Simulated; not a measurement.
# TaRu: biaxial against axial strain

The task, for TaRu: strain the cell in the xy plane and along z independently.

Program: an electronic-structure code. Level of theory: DFT PBEsol, scalar-relativistic, plane waves, PAW. These are calculated values, not measurements.

### Step 1. The system as given

The structure is orthorhombic, space group Cmmm (No. 65). Conventional cell: a = 3.308 Å, b = 4.683 Å, c = 4.162 Å, α = 90.00°, β = 90.00°, γ = 90.00°. Around Ta (site symmetry mmm) lie 4 Ru at 2.66 Å and 4 Ta at 2.87 Å. Around Ru (site symmetry mmm) lie 4 Ta at 2.66 Å and 4 Ru at 2.87 Å.

Coordinates:

```cif
data_structure
_symmetry_space_group_name_H-M 'P 1'
_symmetry_Int_Tables_number 1
_cell_length_a 2.8669
_cell_length_b 2.8669
_cell_length_c 4.1624
_cell_angle_alpha 90.000
_cell_angle_beta 90.000
_cell_angle_gamma 109.525
_cell_volume 32.24
loop_
_atom_site_label
_atom_site_type_symbol
_atom_site_fract_x
_atom_site_fract_y
_atom_site_fract_z
_atom_site_occupancy
Ta1 Ta 0.50000 0.50000 0.50000 1
Ru1 Ru 0.00000 0.00000 0.00000 1
```

It goes back to an entry of the Materials Project, which need not be the stable form.

The cell is taken as given, not relaxed at this level.

### Step 2. Zero of energy

Reference values: F = -15623.2080 eV; pressure -8.70 GPa; largest force 0.000 eV/Å; gap on the mesh none (metal). It was computed beforehand with the settings of the runs below.

### Step 3. Setting up biaxial against axial strain

The cell is strained by p along both x and y and by q along z, with fractional coordinates fixed.

### Step 4. Point p = -0.050, q = -0.050

input.yaml reads:

```yaml
crystal:
  lattice:
    - [1.5714159, -2.22453235, 0.0]
    - [1.5714159, 2.22453235, 0.0]
    - [0.0, 0.0, 3.95430185]
  atoms:
    - { symbol: Ta, position: [0.5, 0.5, 0.5] }
    - { symbol: Ru, position: [0.0, 0.0, 0.0] }
basis:
  ecutwfc: 420
kpoints:
  mp_grid: { grid: [18, 18, 12] }
hamiltonian:
  xc: pbesol
scf:
  occupations: { method: gaussian, width: 0.15 }
output:
  forces: true
  stress: true
  eigenvalues: true
```

Launch:

```bash
> dft run input.yaml --threads 1 --pin off --max-ram 2560MiB --backend cpu --events-out ev --progress --plain --runs-dir out
```

Output, shortened:

```text
Warning: RAYON_NUM_THREADS=1 ignored (pool sized by the plan → 1); use --threads N
[...]
Pseudopotentials: kind: paw
Pseudopotential: Ta, paw, valence charge 13, recommended cutoff 420 eV (normal), Ta.paw
Pseudopotential: Ru, paw, valence charge 16, recommended cutoff 420 eV (normal), Ru.paw
Functional definition: PBEsol
[...]
Crystal: 2 atoms, lattice volume = 27.646 Å³
Basis set: ecut = 420 eV, 531 PW (Γ), exchange–correlation on 40×40×54 points (8 copies of the dense FFT grid, shifted against one another)
Bands: 19, of which v1, the nominal top of the filled ones, is band 15 counted from 1 (14 counted from 0)
Symmetry: 8 space group operations
Space group: Cmmm (ITA 65), of the structure as read, at distance tolerance 3.0e-5 Å
k-points: 637 of 3888
[...]
SCF iter   1: F=—  HF=-15622.868546 eV  |F-HF|=—  |Δ(HF+E_count)|=         —  Δρ=1.89e-2  dr2=1.71e-1  ethr=1.77e-3  ⟨swp⟩=5.0  Hψ=52033  notcnv=0
[...]
SCF iter   6: F=-15622.848313 eV  HF=-15622.848313 eV  |F-HF|=3.67e-8  |Δ(HF+E_count)|=   1.86e-6  Δρ=2.56e-5  dr2=7.30e-8  ethr=3.45e-10  ⟨swp⟩=4.7  Hψ=58507  notcnv=0
[...]
SCF converged after 6 iterations
Free energy (F): -15622.848313 eV
[...]
E sigma→0 (E₀):  -15622.837464 eV
Entropy (-TS):   -0.021699 eV (-10.850 meV/atom)
Fermi energy:    24.406188 eV
[...]
--- Forces (eV/Å), atoms counted from 1 ---
  atom   1  Ta     0.00000000     0.00000000     0.00000000
  atom   2  Ru     0.00000000     0.00000000     0.00000000
[...]
--- Stress (GPa, compression-positive) ---
       42.012839       0.000000       0.000000
        0.000000      32.633808       0.000000
        0.000000       0.000000      45.704188
  P = ⅓ Tr σ = 40.1169 GPa (401.169 kbar)
--- Band table (eV; the first three rows and the last of 637) ---
  k-point 0: bands = ["-48.4097", "-43.1435", "-18.6832", "-18.2903", "-18.0262", "-9.8212", "-9.1963", "-8.9401", "15.4539", "17.7294", "19.8310", "21.1069", "22.3804", "23.8971", "23.9702", "25.6248", "27.5851", "28.5099", "28.6998"]
[...]
```

Run time: 32 s. Hardware: 1 thread of Intel Xeon at 2.50GHz (Skylake/Cascade Lake), shared host; peak memory 0.57 GiB.

### Step 5. At p = -0.050, q = 0.000

input.yaml, as its differences from that of step 4:

```diff
@@ -4,3 +4,3 @@
     - [1.5714159, 2.22453235, 0.0]
-    - [0.0, 0.0, 3.95430185]
+    - [0.0, 0.0, 4.162423]
   atoms:
```

Launch:

```bash
> dft run input.yaml --threads 1 --pin off --max-ram 2560MiB --backend cpu --events-out ev --progress --plain --runs-dir out
```

Output, shortened:

```text
[...]
SCF converged after 7 iterations
Free energy (F): -15623.123807 eV
[...]
E sigma→0 (E₀):  -15623.111611 eV
Entropy (-TS):   -0.024393 eV (-12.196 meV/atom)
Fermi energy:    22.973600 eV
[...]
--- Forces (eV/Å), atoms counted from 1 ---
  atom   1  Ta     0.00000000     0.00000000     0.00000000
  atom   2  Ru     0.00000000     0.00000000     0.00000000
[...]
--- Stress (GPa, compression-positive) ---
       18.635293       0.000000       0.000000
        0.000000      21.044066       0.000000
        0.000000       0.000000      16.313295
  P = ⅓ Tr σ = 18.6642 GPa (186.642 kbar)
--- Band table (eV; the first three rows and the last of 637) ---
  k-point 0: bands = ["-49.7869", "-44.6026", "-19.9496", "-19.6560", "-19.4027", "-11.2696", "-10.6122", "-10.3662", "14.2800", "16.8286", "18.8397", "20.3583", "21.2134", "22.2682", "22.7486", "23.6881", "25.2521", "26.8062", "27.3879"]
[...]
```

Run time: 32 s. Hardware: 1 thread of Intel Xeon at 2.50GHz (Skylake/Cascade Lake), shared host; peak memory 0.58 GiB.

### Step 6. At p = -0.050, q = 0.050

input.yaml, as its differences from that of step 5:

```diff
@@ -4,3 +4,3 @@
     - [1.5714159, 2.22453235, 0.0]
-    - [0.0, 0.0, 4.162423]
+    - [0.0, 0.0, 4.37054415]
   atoms:
```

Launch:

```bash
> dft run input.yaml --threads 1 --pin off --max-ram 2560MiB --backend cpu --events-out ev --progress --plain --runs-dir out
```

Output, shortened:

```text
[...]
SCF converged after 7 iterations
Free energy (F): -15623.164297 eV
[...]
E sigma→0 (E₀):  -15623.150902 eV
Entropy (-TS):   -0.026790 eV (-13.395 meV/atom)
Fermi energy:    21.679402 eV
[...]
--- Forces (eV/Å), atoms counted from 1 ---
  atom   1  Ta    -0.00000000     0.00000000     0.00000000
  atom   2  Ru     0.00000000     0.00000000     0.00000000
[...]
--- Stress (GPa, compression-positive) ---
        3.098875       0.000000       0.000000
        0.000000      11.757274       0.000000
        0.000000       0.000000      -6.322501
  P = ⅓ Tr σ = 2.8445 GPa (28.445 kbar)
--- Band table (eV; the first three rows and the last of 637) ---
  k-point 0: bands = ["-51.0401", "-45.9417", "-21.1107", "-20.8936", "-20.6688", "-12.5909", "-11.9193", "-11.6758", "13.2344", "15.9584", "17.8871", "19.6646", "20.0593", "20.8199", "21.6270", "21.9891", "23.2073", "25.3460", "26.1881"]
[...]
```

Wall time 35 s (1 thread of Intel Xeon at 2.50GHz (Skylake/Cascade Lake), shared host); peak memory 0.59 GiB.

### Step 7. p = 0.000, q = -0.050

input.yaml, as its differences from that of step 6:

```diff
@@ -2,5 +2,5 @@
   lattice:
-    - [1.5714159, -2.22453235, 0.0]
-    - [1.5714159, 2.22453235, 0.0]
-    - [0.0, 0.0, 4.37054415]
+    - [1.654122, -2.341613, 0.0]
+    - [1.654122, 2.341613, 0.0]
+    - [0.0, 0.0, 3.95430185]
   atoms:
```

Launch:

```bash
> dft run input.yaml --threads 1 --pin off --max-ram 2560MiB --backend cpu --events-out ev --progress --plain --runs-dir out
```

Output, shortened:

```text
[...]
SCF converged after 6 iterations
Free energy (F): -15623.198495 eV
[...]
E sigma→0 (E₀):  -15623.187138 eV
Entropy (-TS):   -0.022714 eV (-11.357 meV/atom)
Fermi energy:    21.701168 eV
[...]
--- Forces (eV/Å), atoms counted from 1 ---
  atom   1  Ta     0.00000000     0.00000000     0.00000000
  atom   2  Ru    -0.00000000     0.00000000     0.00000000
[...]
--- Stress (GPa, compression-positive) ---
        9.772415       0.000000       0.000000
        0.000000      -3.125661       0.000000
        0.000000       0.000000      11.834584
  P = ⅓ Tr σ = 6.1604 GPa (61.604 kbar)
--- Band table (eV; the first three rows and the last of 637) ---
  k-point 0: bands = ["-50.9304", "-46.1064", "-21.1346", "-20.8518", "-20.6944", "-12.6825", "-12.2927", "-12.1383", "13.2161", "15.7704", "17.6400", "18.4397", "19.8008", "21.1941", "21.6100", "23.1298", "25.0202", "25.3404", "25.5752"]
[...]
```

It took 43 s on 1 thread of Intel Xeon at 2.50GHz (Skylake/Cascade Lake), shared host; peak memory 0.6 GiB.

### Step 8. p = 0.000, q = 0.050

input.yaml, as its differences from that of step 7:

```diff
@@ -4,3 +4,3 @@
     - [1.654122, 2.341613, 0.0]
-    - [0.0, 0.0, 3.95430185]
+    - [0.0, 0.0, 4.37054415]
   atoms:
```

Launch:

```bash
> dft run input.yaml --threads 1 --pin off --max-ram 2560MiB --backend cpu --events-out ev --progress --plain --runs-dir out
```

Output, shortened:

```text
Warning: RAYON_NUM_THREADS=1 ignored (pool sized by the plan → 1); use --threads N
[...]
[... 4 set-up lines as earlier in the session ...]
[...]
Crystal: 2 atoms, lattice volume = 33.857 Å³
Basis set: ecut = 420 eV, 657 PW (Γ), exchange–correlation on 40×40×60 points (8 copies of the dense FFT grid, shifted against one another)
Bands: 19, of which v1, the nominal top of the filled ones, is band 15 counted from 1 (14 counted from 0)
[... 1 set-up line as earlier in the session ...]
Space group: Cmmm (ITA 65), of the structure as read, at distance tolerance 3.2e-5 Å
k-points: 637 of 3888
[...]
SCF iter   1: F=—  HF=-15623.052568 eV  |F-HF|=—  |Δ(HF+E_count)|=         —  Δρ=1.67e-2  dr2=1.85e-1  ethr=1.77e-3  ⟨swp⟩=5.0  Hψ=49013  notcnv=0
[...]
SCF iter   6: F=-15623.037323 eV  HF=-15623.037323 eV  |F-HF|=9.43e-9  |Δ(HF+E_count)|=   1.54e-7  Δρ=1.11e-5  dr2=1.75e-8  ethr=3.45e-10  ⟨swp⟩=6.4  Hψ=55969  notcnv=0
[...]
SCF converged after 6 iterations
Free energy (F): -15623.037323 eV
[...]
E sigma→0 (E₀):  -15623.022067 eV
Entropy (-TS):   -0.030512 eV (-15.256 meV/atom)
Fermi energy:    19.217512 eV
[...]
--- Forces (eV/Å), atoms counted from 1 ---
  atom   1  Ta    -0.00000000    -0.00000000     0.00000000
  atom   2  Ru     0.00000000     0.00000000     0.00000000
[...]
--- Stress (GPa, compression-positive) ---
      -19.169242       0.000000       0.000000
        0.000000     -15.089267      -0.000000
        0.000000      -0.000000     -24.111152
  P = ⅓ Tr σ = -19.4566 GPa (-194.566 kbar)
--- Band table (eV; the first three rows and the last of 637) ---
  k-point 0: bands = ["-53.3407", "-48.6874", "-23.4055", "-23.2485", "-23.0814", "-15.2480", "-14.8014", "-14.6492", "11.2501", "14.1511", "15.9103", "17.0827", "17.8117", "18.7332", "19.0299", "19.8013", "20.9663", "22.5168", "22.9879"]
[...]
```

Wall time 36 s (1 thread of Intel Xeon at 2.50GHz (Skylake/Cascade Lake), shared host); peak memory 0.61 GiB.

[end of part 1 of 2]
